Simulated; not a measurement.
# BSiGe (doublet): PBE, r2SCAN, B97M-V, PBE0, B3LYP over vertical spin and charge gaps and displaced geometries, cc-pVDZ, part 2 of 3

Gaussian basis; cc-pVDZ, all electrons in the functionals.

### Step 13. r2SCAN, displaced geometry v2

in.yaml reads:

```yaml
crystal:
  periodic: [false, false, false]
  atoms:
    - {symbol: Ge, position_ang: [0.038204, -0.080810, 0.761516]}
    - {symbol: B, position_ang: [-0.126670, 1.246012, -0.635742]}
    - {symbol: Si, position_ang: [-0.050050, -0.270623, -1.724858]}
basis:
  gaussian: {orbitals: cc-pVDZ}
magnetization: {spin_polarized: true, initial_magnetization: 1}
hamiltonian: {xc: {name: r2SCAN}}
output: {forces: true}
```

Run with:

```console
> dft run in.yaml --threads 1 --pin off --events-out ev --progress --plain --max-ram 2393MiB
```

The program printed:

```text
Functional definition: r2SCAN
  name "r2SCAN"
  cite "Furness, Kaplan, Ning, Perdew & Sun, J. Phys. Chem. Lett. 11, 8208 (2020) doi:10.1021/acs.jpclett.0c02405"
  cite "Furness, Kaplan, Ning, Perdew & Sun, J. Phys. Chem. Lett. 11, 9248 (2020) doi:10.1021/acs.jpclett.0c03077"
  parent r2scan
  parameter k0 = 0.174
  parameter k1 = 0.065
  parameter a1 = 4.9479
  exchange = r2scan_x(k0 = k0, k1 = k1, a1 = a1)
  correlation = r2scan_c
647 factors; integrals over basis functions are off by at most 7.3e-4 eV
mean field evaluation 1: about -65060.9460 eV, gradient 2.7e1 eV
mean field evaluation 2: about -65039.6499 eV, gradient 4.8e1 eV
mean field evaluation 4: about -65065.7140 eV, gradient 5.8e0 eV
mean field evaluation 8: about -65066.0320 eV, gradient 2.0e-1 eV
mean field evaluation 16: about -65066.0409 eV, gradient 1.3e-2 eV
mean field evaluation 32: about -65066.0409 eV, gradient 2.1e-5 eV
mean field evaluation 64: about -65065.9213 eV, gradient 7.4e-1 eV
mean field -65066.04086457 eV, -2391.1328984263 hartree, gradient 2.0e-5 eV, S^2 0.843559; 10 other end points of the search recorded, 0 dependent functions left out
the calculation of the forces begins
reference -65066.04087380 eV, -2391.1328987657 hartree; 26, 25 occupied and 33, 34 virtual orbitals, 647 factors
Total energy: -65066.04087380 eV, -2391.1328987657 hartree
Atom 0 at     0.038204    -0.080810     0.761516 Å, force     0.007345    -0.025510     0.127140 eV/Å
Atom 1 at    -0.126670     1.246012    -0.635742 Å, force     0.002044    -0.088044    -0.120958 eV/Å
Atom 2 at    -0.050050    -0.270623    -1.724858 Å, force    -0.009389     0.113554    -0.006182 eV/Å
Dipole moment:     0.016882    -0.182780     0.052440 e Å
```

It took 30 s on 1 thread of Arm Neoverse V1, shared host.

From the report: ⟨S²⟩ of the determinant 0.844 (pure doublet: 0.75).

From charge 0, doublet: -0.004 eV.

### Step 14. B97M-V, charge 0, doublet

in.yaml reads:

```yaml
crystal:
  periodic: [false, false, false]
  atoms:
    - {symbol: Ge, position_ang: [0.000000, -0.086054, 0.763499]}
    - {symbol: B, position_ang: [0.000000, 1.232394, -0.645353]}
    - {symbol: Si, position_ang: [0.000000, -0.251817, -1.726289]}
basis:
  gaussian: {orbitals: cc-pVDZ}
magnetization: {spin_polarized: true, initial_magnetization: 1}
hamiltonian: {xc: {name: B97M-V}}
```

The command is unchanged.

The program printed, cut to the lines that bear on the results:

```text
Functional definition: B97M-V
  name "B97M-V"
  cite "Mardirossian & Head-Gordon, J. Chem. Phys. 142, 074111 (2015) doi:10.1063/1.4907719"
  cite "Becke, J. Chem. Phys. 107, 8554 (1997) doi:10.1063/1.475007"
  cite "Vydrov & Van Voorhis, J. Chem. Phys. 133, 244103 (2010) doi:10.1063/1.3521275"
  # Of w^i u^j: cxij and so on, Table III.
[...]
  gx(w, u) = cx00 + cx01*u + cx02*u^2 + (cx10 + cx11*u)*w
[...]
      + integral(e_c_pw_mod_opposite_spin*gos(b97_w_opposite, b97_u_opposite)) + vv10(b, c)
647 factors; integrals over basis functions are off by at most 7.1e-4 eV
[...]
mean field -65055.19869271 eV, -2390.7344559596 hartree, gradient 1.3e-5 eV, S^2 0.774112; 11 other end points of the search recorded, 0 dependent functions left out
reference -65055.19873085 eV, -2390.7344573612 hartree; 26, 25 occupied and 33, 34 virtual orbitals, 647 factors
Total energy: -65055.19873085 eV, -2390.7344573612 hartree
```

Run time: 36 s. Hardware: 1 thread of Arm Neoverse V1, shared host.

From the report: ⟨S²⟩ of the determinant 0.774 (pure doublet: 0.75).

### Step 15. B97M-V, charge 1, triplet

in.yaml, as its differences from that of step 14:

```diff
@@ -8,3 +8,4 @@
   gaussian: {orbitals: cc-pVDZ}
-magnetization: {spin_polarized: true, initial_magnetization: 1}
+total_charge: 1
+magnetization: {spin_polarized: true, initial_magnetization: 2}
 hamiltonian: {xc: {name: B97M-V}}
```

Same command.

The program printed, cut to the lines that bear on the results:

```text
Functional definition: B97M-V
  name "B97M-V"
  cite "Mardirossian & Head-Gordon, J. Chem. Phys. 142, 074111 (2015) doi:10.1063/1.4907719"
  cite "Becke, J. Chem. Phys. 107, 8554 (1997) doi:10.1063/1.475007"
  cite "Vydrov & Van Voorhis, J. Chem. Phys. 133, 244103 (2010) doi:10.1063/1.3521275"
  # Of w^i u^j: cxij and so on, Table III.
[...]
  gx(w, u) = cx00 + cx01*u + cx02*u^2 + (cx10 + cx11*u)*w
[...]
      + integral(e_c_pw_mod_opposite_spin*gos(b97_w_opposite, b97_u_opposite)) + vv10(b, c)
647 factors; integrals over basis functions are off by at most 7.1e-4 eV
[...]
mean field -65046.69710566 eV, -2390.4220283982 hartree, gradient 8.3e-6 eV, S^2 2.017364; 5 other end points of the search recorded, 0 dependent functions left out
reference -65046.69714806 eV, -2390.4220299563 hartree; 26, 24 occupied and 33, 35 virtual orbitals, 647 factors
Total energy: -65046.69714806 eV, -2390.4220299563 hartree
```

Run time: 30 s. Hardware: 1 thread of Arm Neoverse V1, shared host.

From the report: ⟨S²⟩ of the determinant 2.017 (pure triplet: 2.00).

From charge 0, doublet: +8.502 eV.

### Step 16. PBE0, charge 0, doublet

in.yaml, as its differences from that of step 15:

```diff
@@ -8,4 +8,4 @@
   gaussian: {orbitals: cc-pVDZ}
-total_charge: 1
-magnetization: {spin_polarized: true, initial_magnetization: 2}
-hamiltonian: {xc: {name: B97M-V}}
+magnetization: {spin_polarized: true, initial_magnetization: 1}
+hamiltonian: {xc: {name: PBE0}}
+output: {orbitals: {seedname: orbitals}}
```

Same command.

The program printed, cut to the lines that bear on the results:

```text
Functional definition: PBE0
  name "PBE0"
  cite "Adamo & Barone, J. Chem. Phys. 110, 6158 (1999) doi:10.1063/1.478522"
  cite "Perdew, Burke & Ernzerhof, Phys. Rev. Lett. 77, 3865 (1996) doi:10.1103/PhysRevLett.77.3865"
  parent pbe
[...]
647 factors; integrals over basis functions are off by at most 7.1e-4 eV
[...]
mean field -65056.10965303 eV, -2390.7679331338 hartree, gradient 2.0e-5 eV, S^2 0.778147; 6 other end points of the search recorded, 0 dependent functions left out
reference -65056.10967308 eV, -2390.7679338709 hartree; 26, 25 occupied and 33, 34 virtual orbitals, 647 factors
Total energy: -65056.10967308 eV, -2390.7679338709 hartree
```

Run time: 6 s. Hardware: 1 thread of Arm Neoverse V1, shared host.

From the report: ⟨S²⟩ of the determinant 0.778 (pure doublet: 0.75).

### Step 17. PBE0, charge 0, quartet

in.yaml, as its differences from that of step 16:

```diff
@@ -8,4 +8,4 @@
   gaussian: {orbitals: cc-pVDZ}
-magnetization: {spin_polarized: true, initial_magnetization: 1}
+magnetization: {spin_polarized: true, initial_magnetization: 3}
 hamiltonian: {xc: {name: PBE0}}
-output: {orbitals: {seedname: orbitals}}
+output: {forces: true, orbitals: {seedname: orbitals}}
```

Launched as before.

The program printed:

```text
Functional definition: PBE0
  name "PBE0"
  cite "Adamo & Barone, J. Chem. Phys. 110, 6158 (1999) doi:10.1063/1.478522"
  cite "Perdew, Burke & Ernzerhof, Phys. Rev. Lett. 77, 3865 (1996) doi:10.1103/PhysRevLett.77.3865"
  parent pbe
  parameter a = 0.25
  parameter kappa = 0.804
  parameter beta = 0.06672455060314922
  exchange = (1 - a)*pbe_x(kappa = kappa, mu = beta*pi^2/3) + a*exact_x
  correlation = pbe_c(beta = beta)
647 factors; integrals over basis functions are off by at most 7.1e-4 eV
mean field evaluation 1: about -65050.3947 eV, gradient 2.3e1 eV
mean field evaluation 2: about -65035.4248 eV, gradient 4.1e1 eV
mean field evaluation 4: about -65054.4815 eV, gradient 3.5e0 eV
mean field evaluation 8: about -65054.6641 eV, gradient 2.8e-1 eV
mean field evaluation 16: about -65054.6681 eV, gradient 9.8e-4 eV
mean field evaluation 32: about -65054.5783 eV, gradient 7.7e-1 eV
mean field -65054.66813997 eV, -2390.7149585061 hartree, gradient 3.7e-6 eV, S^2 3.759936; 4 other end points of the search recorded, 0 dependent functions left out
the calculation of the forces begins
reference -65054.66816077 eV, -2390.7149592704 hartree; 27, 24 occupied and 32, 35 virtual orbitals, 647 factors
Total energy: -65054.66816077 eV, -2390.7149592704 hartree
Atom 0 at     0.000000    -0.086054     0.763499 Å, force    -0.000000    -1.738108    -0.004812 eV/Å
Atom 1 at     0.000000     1.232394    -0.645353 Å, force     0.000000     4.128046     0.091248 eV/Å
Atom 2 at     0.000000    -0.251817    -1.726289 Å, force     0.000000    -2.389938    -0.086436 eV/Å
Dipole moment:     0.000000    -0.157711     0.085791 e Å
```

Wall time 6 s (1 thread of Arm Neoverse V1, shared host).

From the report: ⟨S²⟩ of the determinant 3.760 (pure quartet: 3.75).

From charge 0, doublet: +1.442 eV.

### Step 18. PBE0, charge 1, singlet

in.yaml, as its differences from that of step 17:

```diff
@@ -8,4 +8,5 @@
   gaussian: {orbitals: cc-pVDZ}
-magnetization: {spin_polarized: true, initial_magnetization: 3}
+total_charge: 1
+magnetization: {spin_polarized: true, initial_magnetization: 0}
 hamiltonian: {xc: {name: PBE0}}
-output: {forces: true, orbitals: {seedname: orbitals}}
+output: {orbitals: {seedname: orbitals}}
```

Same command.

The program printed, cut to the lines that bear on the results:

```text
Functional definition: PBE0
  name "PBE0"
  cite "Adamo & Barone, J. Chem. Phys. 110, 6158 (1999) doi:10.1063/1.478522"
  cite "Perdew, Burke & Ernzerhof, Phys. Rev. Lett. 77, 3865 (1996) doi:10.1103/PhysRevLett.77.3865"
  parent pbe
[...]
647 factors; integrals over basis functions are off by at most 7.1e-4 eV
[...]
mean field -65047.53151564 eV, -2390.4526923994 hartree, gradient 8.8e-6 eV, S^2 0.875889; 10 other end points of the search recorded, 0 dependent functions left out
reference -65047.53153722 eV, -2390.4526931924 hartree; 25, 25 occupied and 34, 34 virtual orbitals, 647 factors
Total energy: -65047.53153722 eV, -2390.4526931924 hartree
```

It took 17 s on 1 thread of Arm Neoverse V1, shared host.

From the report: ⟨S²⟩ of the determinant 0.876 (pure singlet: 0.00). The determinant is far from a pure spin state, so its energy mixes those of several spin states (harmless only where they are near-degenerate, as at dissociation).

From charge 0, doublet: +8.578 eV.

### Step 19. PBE0, charge 1, triplet

in.yaml, as its differences from that of step 18:

```diff
@@ -9,4 +9,4 @@
 total_charge: 1
-magnetization: {spin_polarized: true, initial_magnetization: 0}
+magnetization: {spin_polarized: true, initial_magnetization: 2}
 hamiltonian: {xc: {name: PBE0}}
-output: {orbitals: {seedname: orbitals}}
+output: {forces: true, orbitals: {seedname: orbitals}}
```

The command is unchanged.

The program printed:

```text
Functional definition: PBE0
  name "PBE0"
  cite "Adamo & Barone, J. Chem. Phys. 110, 6158 (1999) doi:10.1063/1.478522"
  cite "Perdew, Burke & Ernzerhof, Phys. Rev. Lett. 77, 3865 (1996) doi:10.1103/PhysRevLett.77.3865"
  parent pbe
  parameter a = 0.25
  parameter kappa = 0.804
  parameter beta = 0.06672455060314922
  exchange = (1 - a)*pbe_x(kappa = kappa, mu = beta*pi^2/3) + a*exact_x
  correlation = pbe_c(beta = beta)
647 factors; integrals over basis functions are off by at most 7.1e-4 eV
mean field evaluation 1: about -65040.0810 eV, gradient 3.2e1 eV
mean field evaluation 2: about -65026.6373 eV, gradient 4.5e1 eV
mean field evaluation 4: about -65047.1299 eV, gradient 6.2e0 eV
mean field evaluation 8: about -65047.5266 eV, gradient 5.1e-1 eV
mean field evaluation 16: about -65047.5320 eV, gradient 2.0e-3 eV
mean field evaluation 32: about -65046.9377 eV, gradient 3.0e0 eV
mean field -65047.53195422 eV, -2390.4527085169 hartree, gradient 1.8e-5 eV, S^2 2.016615; 2 other end points of the search recorded, 0 dependent functions left out
the calculation of the forces begins
reference -65047.53197641 eV, -2390.4527093325 hartree; 26, 24 occupied and 33, 35 virtual orbitals, 647 factors
Total energy: -65047.53197641 eV, -2390.4527093325 hartree
Atom 0 at     0.000000    -0.086054     0.763499 Å, force    -0.000000    -0.271969     0.401322 eV/Å
Atom 1 at     0.000000     1.232394    -0.645353 Å, force     0.000000     1.269440     0.423468 eV/Å
Atom 2 at     0.000000    -0.251817    -1.726289 Å, force    -0.000000    -0.997471    -0.824790 eV/Å
Dipole moment:     0.000000     0.026249    -0.366028 e Å
```

Run time: 5.5 s. Hardware: 1 thread of Arm Neoverse V1, shared host.

From the report: ⟨S²⟩ of the determinant 2.017 (pure triplet: 2.00).

From charge 0, doublet: +8.578 eV.

### Step 20. PBE0, displaced geometry v1

in.yaml reads:

```yaml
crystal:
  periodic: [false, false, false]
  atoms:
    - {symbol: Ge, position_ang: [-0.011787, -0.095360, 0.778119]}
    - {symbol: B, position_ang: [-0.012620, 1.206946, -0.641886]}
    - {symbol: Si, position_ang: [0.035344, -0.217955, -1.765435]}
basis:
  gaussian: {orbitals: cc-pVDZ}
magnetization: {spin_polarized: true, initial_magnetization: 1}
hamiltonian: {xc: {name: PBE0}}
output: {orbitals: {seedname: orbitals}}
```

Launched as before.

The program printed, cut to the lines that bear on the results:

```text
Functional definition: PBE0
  name "PBE0"
  cite "Adamo & Barone, J. Chem. Phys. 110, 6158 (1999) doi:10.1063/1.478522"
  cite "Perdew, Burke & Ernzerhof, Phys. Rev. Lett. 77, 3865 (1996) doi:10.1103/PhysRevLett.77.3865"
  parent pbe
[...]
647 factors; integrals over basis functions are off by at most 7.3e-4 eV
[...]
mean field -65056.09789001 eV, -2390.7675008508 hartree, gradient 2.1e-5 eV, S^2 0.768001; 6 other end points of the search recorded, 0 dependent functions left out
reference -65056.09791010 eV, -2390.7675015893 hartree; 26, 25 occupied and 33, 34 virtual orbitals, 647 factors
Total energy: -65056.09791010 eV, -2390.7675015893 hartree
```

Run time: 5.5 s. Hardware: 1 thread of Arm Neoverse V1, shared host.

From the report: ⟨S²⟩ of the determinant 0.768 (pure doublet: 0.75).

From charge 0, doublet: +0.012 eV.

### Step 21. PBE0, displaced geometry v2

in.yaml reads:

```yaml
crystal:
  periodic: [false, false, false]
  atoms:
    - {symbol: Ge, position_ang: [0.038204, -0.080810, 0.761516]}
    - {symbol: B, position_ang: [-0.126670, 1.246012, -0.635742]}
    - {symbol: Si, position_ang: [-0.050050, -0.270623, -1.724858]}
basis:
  gaussian: {orbitals: cc-pVDZ}
magnetization: {spin_polarized: true, initial_magnetization: 1}
hamiltonian: {xc: {name: PBE0}}
output: {forces: true, orbitals: {seedname: orbitals}}
```

The command is unchanged.

The program printed:

```text
Functional definition: PBE0
  name "PBE0"
  cite "Adamo & Barone, J. Chem. Phys. 110, 6158 (1999) doi:10.1063/1.478522"
  cite "Perdew, Burke & Ernzerhof, Phys. Rev. Lett. 77, 3865 (1996) doi:10.1103/PhysRevLett.77.3865"
  parent pbe
  parameter a = 0.25
  parameter kappa = 0.804
  parameter beta = 0.06672455060314922
  exchange = (1 - a)*pbe_x(kappa = kappa, mu = beta*pi^2/3) + a*exact_x
  correlation = pbe_c(beta = beta)
647 factors; integrals over basis functions are off by at most 7.3e-4 eV
mean field evaluation 1: about -65052.5912 eV, gradient 2.2e1 eV
mean field evaluation 2: about -65042.5144 eV, gradient 3.7e1 eV
mean field evaluation 4: about -65056.0198 eV, gradient 2.2e0 eV
mean field evaluation 8: about -65056.1071 eV, gradient 1.2e-1 eV
mean field evaluation 16: about -65056.1104 eV, gradient 8.1e-3 eV
mean field evaluation 32: about -65056.1104 eV, gradient 1.8e-5 eV
mean field -65056.11042338 eV, -2390.7679614436 hartree, gradient 1.8e-5 eV, S^2 0.787954; 6 other end points of the search recorded, 0 dependent functions left out
the calculation of the forces begins
reference -65056.11044346 eV, -2390.7679621817 hartree; 26, 25 occupied and 33, 34 virtual orbitals, 647 factors
Total energy: -65056.11044346 eV, -2390.7679621817 hartree
Atom 0 at     0.038204    -0.080810     0.761516 Å, force     0.005794     0.000410     0.139963 eV/Å
Atom 1 at    -0.126670     1.246012    -0.635742 Å, force     0.009298    -0.197923    -0.158976 eV/Å
Atom 2 at    -0.050050    -0.270623    -1.724858 Å, force    -0.015092     0.197513     0.019013 eV/Å
Dipole moment:     0.018648    -0.201325     0.059031 e Å
```

Run time: 7 s. Hardware: 1 thread of Arm Neoverse V1, shared host.

From the report: ⟨S²⟩ of the determinant 0.788 (pure doublet: 0.75).

From charge 0, doublet: -0.001 eV.

(Part 2 of 3 ends here.)
